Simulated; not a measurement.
# Zr3Zn: one candidate structure, part 2 of 2

Aim: relax Zr3Zn from this start, structure listed in a database for this formula (I4/mmm, No. 139), and see where it ends.

DFT r2SCAN, scalar-relativistic, plane waves, PAW. The steps go on from the part before.

**4. Variant: mp_grid.grid [11, 11, 11], accuracy medium**

Input file input.yaml:

```yaml
crystal:
  lattice:
    - [-2.1381992623, 2.1381992623, 4.4961658143]
    - [2.1381992623, -2.1381992623, 4.4961658143]
    - [2.1381992623, 2.1381992623, -4.4961658143]
  atoms:
    - { symbol: Zr, position: [0.75, 0.25, 0.5] }
    - { symbol: Zr, position: [0.25, 0.75, 0.5] }
    - { symbol: Zr, position: [0.5, 0.5, 0.0] }
    - { symbol: Zn, position: [0.0, 0.0, 0.0] }
basis:
  ecutwfc: 500
kpoints:
  mp_grid: { grid: [11, 11, 11] }
hamiltonian:
  xc: r2scan
scf:
  occupations: { method: gaussian, width: 0.1 }
output:
  forces: true
  eigenvalues: true
  stress: true
accuracy: medium
```

The run is started by

```sh
$ dft run input.yaml --threads 1 --pin off --max-ram 2560MiB --backend cpu --events-out ev --progress --plain --runs-dir out
```

The program printed:

```text
Warning: RAYON_NUM_THREADS=1 ignored (pool sized by the plan → 1); use --threads N
Engine: dft, aarch64-unknown-linux-gnu
Pseudopotentials: kind: paw
Pseudopotential: Zr, paw, valence charge 12, recommended cutoff 500 eV (meta_gga), Zr.paw
Pseudopotential: Zn, paw, valence charge 12, recommended cutoff 500 eV (meta_gga), Zn.paw
Functional definition: r2SCAN
  parameter k0 = 0.174
  parameter k1 = 0.065
  parameter a1 = 4.9479
  exchange = r2scan_x(k0 = k0, k1 = k1, a1 = a1)
  correlation = r2scan_c
Crystal: 4 atoms, lattice volume = 82.224 Å³
Basis set: ecut = 500 eV, 2081 PW (Γ), exchange–correlation on 160×160×160 points (64 copies of the dense FFT grid, shifted against one another)
Bands: 29, of which v1, the nominal top of the filled ones, is band 24 counted from 1 (23 counted from 0)
Symmetry: 16 space group operations
Space group: I4/mmm (ITA 139), of the structure as read, at distance tolerance 4.3e-5 Å
k-points: 126 of 1331
Non-local potential: Zr, projectors of the file, l = 0: 3, l = 1: 2, l = 2: 2, l = 3: 2
Non-local potential: Zn, projectors of the file, l = 0: 2, l = 1: 2, l = 2: 3, l = 3: 1
PAW form: soft (Blöchl's): semilocal exchange-correlation on the pseudo side does not see the compensation charge
PAW frozen core: Zr, regenerated for the run's functional (the file was generated under x = pbe(κ = 0.804, μ = 0.2195149727645171), c = pbe(β = 0.06672455060314922))
PAW frozen core: Zn, regenerated for the run's functional (the file was generated under x = pbe(κ = 0.804, μ = 0.2195149727645171), c = pbe(β = 0.06672455060314922))
PAW one-centre angular grid: Zr, 590 points (default); XC on 160 Gauss nodes
PAW one-centre angular grid: Zn, 590 points (default); XC on 261 of its mesh's 2673 points in the sphere
Initial density: superposition of atomic densities (neutral atoms: chi_scale 0, normalization atom), corrected by the library's trained network
Initial wavefunctions: pseudopotential atomic-orbital guess
Functional: x = r2scan, c = r2scan; τ floored in thin density (d = 2e-4 eV/Å³)
SCF iter   1: F=—  HF=-15911.181343 eV  |F-HF|=—  |Δ(HF+E_count)|=         —  Δρ=1.32e-2  dr2=1.69e-1  dr2_τ=1.50e-2  ethr=1.77e-3  ⟨swp⟩=4.9  Hψ=14934  notcnv=0
preconditioner: auto → Kerker (q_TF=auto, 2.494 Å⁻¹)  [metal: Δε(μ)=0.031 eV  Ē_g=5.801 eV  σ=0.100 eV  W_gap=0.17  n_scr=14 (ndim 8)  ℏωp=20.1 eV  f_vac=0.000  D(μ)=2.14/eV (n_scr^D=14)]
SCF iter   2: F=—  HF=-15911.257692 eV  |F-HF|=—  |Δ(HF+E_count)|=   7.63e-2  Δρ=5.43e-3  dr2=3.49e-2  dr2_τ=1.11e-3  ethr=3.52e-4  ⟨swp⟩=2.0  Hψ=6752  notcnv=0  defer=52
SCF iter   3: F=—  HF=-15911.251422 eV  |F-HF|=—  |Δ(HF+E_count)|=   6.27e-3  Δρ=3.92e-3  dr2=2.06e-2  dr2_τ=4.17e-4  ethr=7.27e-5  ⟨swp⟩=2.0  Hψ=5172  notcnv=0  defer=52
SCF iter   4: F=—  HF=-15911.248294 eV  |F-HF|=—  |Δ(HF+E_count)|=   3.13e-3  Δρ=9.94e-4  dr2=5.86e-4  dr2_τ=4.62e-5  ethr=4.29e-5  ⟨swp⟩=2.0  Hψ=5113  notcnv=0  defer=52
SCF iter   5: F=—  HF=-15911.248587 eV  |F-HF|=—  |Δ(HF+E_count)|=   2.93e-4  Δρ=3.59e-4  dr2=9.92e-5  dr2_τ=7.04e-6  ethr=1.22e-6  ⟨swp⟩=2.3  Hψ=7233  notcnv=0  defer=51
SCF iter   6: F=—  HF=-15911.248616 eV  |F-HF|=—  |Δ(HF+E_count)|=   2.95e-5  Δρ=8.63e-5  dr2=9.02e-6  dr2_τ=1.26e-6  ethr=2.07e-7  ⟨swp⟩=2.0  Hψ=4630  notcnv=0  defer=51
SCF iter   7: F=—  HF=-15911.248620 eV  |F-HF|=—  |Δ(HF+E_count)|=   3.79e-6  Δρ=3.91e-5  dr2=1.01e-6  dr2_τ=1.48e-7  ethr=1.88e-8  ⟨swp⟩=2.0  Hψ=5130  notcnv=0  defer=51
SCF iter   8: F=—  HF=-15911.248620 eV  |F-HF|=—  |Δ(HF+E_count)|=   4.10e-7  Δρ=1.52e-5  dr2=2.16e-7  dr2_τ=7.87e-9  ethr=2.10e-9  ⟨swp⟩=2.0  Hψ=5058  notcnv=0  defer=51
SCF iter   9: F=-15911.248621 eV  HF=-15911.248621 eV  |F-HF|=4.69e-10  |Δ(HF+E_count)|=   1.19e-7  Δρ=3.22e-6  dr2=6.05e-9  dr2_τ=2.38e-10  ethr=2.08e-10  ⟨swp⟩=6.0  Hψ=14184  notcnv=0
SCF 1 converged in 9 iterations: F = -15911.248621 eV  dr2 = 6.05e-9
SCF converged after 9 iterations
Free energy (F): -15911.248621 eV
Harris-Foulkes:  -15911.248621 eV  (|F-HF|=4.69e-10)
Internal energy: -15911.237444 eV  (E = F + TS)
E sigma→0 (E₀):  -15911.243032 eV
Entropy (-TS):   -0.011176 eV (-2.794 meV/atom)
Fermi energy:    13.632111 eV
--- Per-component energies (eV) ---
  E_band       = -236.818649
  E_kinetic    = 1128.750052
  E_local      = -3413.868231  (includes V_loc(G=0)·N_el)
  E_nonlocal   = 852.233553
  E_hartree    = 1243.591810
  E_xc         = -591.579279
  E_vxc        = -688.550941  (∫ρ·V_xc dr)
  E_paw        = -10757.333103  (= ΣΔE_a)
  E_vpaw       = -643.514548  (= ΣTr[D̂ρ^β])
  E_aug_tail   = -0.000027  (compensation charges beyond the density's cutoff)
  E_vtau       = 40.946285  (kinetic-family band-sum trace: ∫τ·v_τ [+ j·A + Jᵃ·Aᵃ] dr)
  E_ewald      = -4372.355376
  E_core_change = -0.676844  (= ΣΔE_core)
  E_smearing   = -0.011176  (= −TS)
  E_closure    = -0.000000  (closes the sum)
  Σ components = -15911.248621   (vs F -15911.248621, Δ=0.00e0)
--- Forces (eV/Å), atoms counted from 1 ---
  atom   1  Zr     0.00000000    -0.00000000     0.00000000
  atom   2  Zr    -0.00000000    -0.00000000     0.00000000
  atom   3  Zr    -0.00000000     0.00000000     0.00000000
  atom   4  Zn    -0.00000000     0.00000000    -0.00000000
  max |Σ_I F_I| component: 8.67e-18 eV/Å
--- Stress (GPa, compression-positive) ---
       -0.012289       0.000000       0.000000
        0.000000      -0.012289      -0.000000
       -0.000000      -0.000000       0.014879
  P = ⅓ Tr σ = -0.0032 GPa (-0.032 kbar)
--- Band table (eV; the first three rows and the last of 126) ---
  k-point 0: bands = ["-36.6133", "-36.3977", "-36.3314", "-14.3699", "-14.2094", "-14.2094", "-13.9285", "-13.9285", "-13.7512", "-13.4152", "-13.3771", "-13.3771", "6.6220", "6.7603", "6.7715", "6.7775", "6.8339", "6.8339", "10.9526", "11.1375", "12.2191", "12.6850", "12.6850", "13.8805", "14.2697", "14.2697", "15.5912", "16.4470", "16.5837"]
  k-point 1: bands = ["-36.6044", "-36.3986", "-36.3393", "-14.3818", "-14.1936", "-14.1439", "-13.9790", "-13.9339", "-13.7088", "-13.4521", "-13.4211", "-13.3719", "6.7332", "6.7767", "6.7848", "6.8285", "6.8356", "6.8592", "11.0804", "11.3029", "12.0934", "12.5963", "12.7636", "13.9555", "14.0975", "14.2208", "15.1634", "16.5192", "16.6880"]
  k-point 2: bands = ["-36.5798", "-36.4016", "-36.3602", "-14.4195", "-14.1405", "-14.0708", "-13.9653", "-13.9545", "-13.6426", "-13.6371", "-13.4416", "-13.3596", "6.7671", "6.8130", "6.8152", "6.8187", "6.8380", "7.3567", "11.1088", "11.7713", "11.7819", "12.8433", "12.9504", "13.6231", "14.1261", "14.2259", "14.3765", "16.4772", "16.6311"]
  k-point 125: bands = ["-36.5268", "-36.4817", "-36.3359", "-14.3420", "-14.3406", "-13.9885", "-13.8658", "-13.7368", "-13.7275", "-13.7162", "-13.4400", "-13.4254", "6.7082", "6.7574", "6.7765", "6.7766", "6.7851", "8.2119", "9.7000", "10.9010", "12.3043", "12.3179", "12.3553", "12.6535", "14.7635", "14.8518", "15.4816", "16.5388", "16.7676"]
```

Run time: 37 s. Hardware: 1 thread of Arm Neoverse V2, shared host; peak memory 0.84 GiB.

```csv
run,ending,energy change,pressure (GPa),gap (eV),force (eV/Å),cycles,time
step 3,converged,0,0.0,0.00,0.00,-,5.8 min
variant,converged,0.0 meV/atom,0.0,0.00,0.00,9,37 s
```

Changing the k-point mesh and accuracy level leaves the energy as it was (0.0 meV/atom).

**5. Results**

This closing draws on all 2 parts. Changes of volume or cell count from the first structure of part 1.

Formation energies count from the elements, computed with the same settings in runs not shown here.

```
                          quantity                                                                      value
               cell (conventional)  a = 4.276 Å, b = 4.276 Å, c = 8.992 Å, α = 90.00°, β = 90.00°, γ = 90.00°
                       space group                                                           I4/mmm (No. 139)
                            volume                                                              20.56 Å³/atom
                   gap on the mesh                                                               none (metal)
formation energy from the elements                                                             -0.126 eV/atom
```

In words: The space group stayed I4/mmm, and from the first guess the volume went from 20.57 to 20.56 Å³/atom. With -0.13 eV/atom it lies under the elements, which doesn't yet make it stable against other compounds of them.
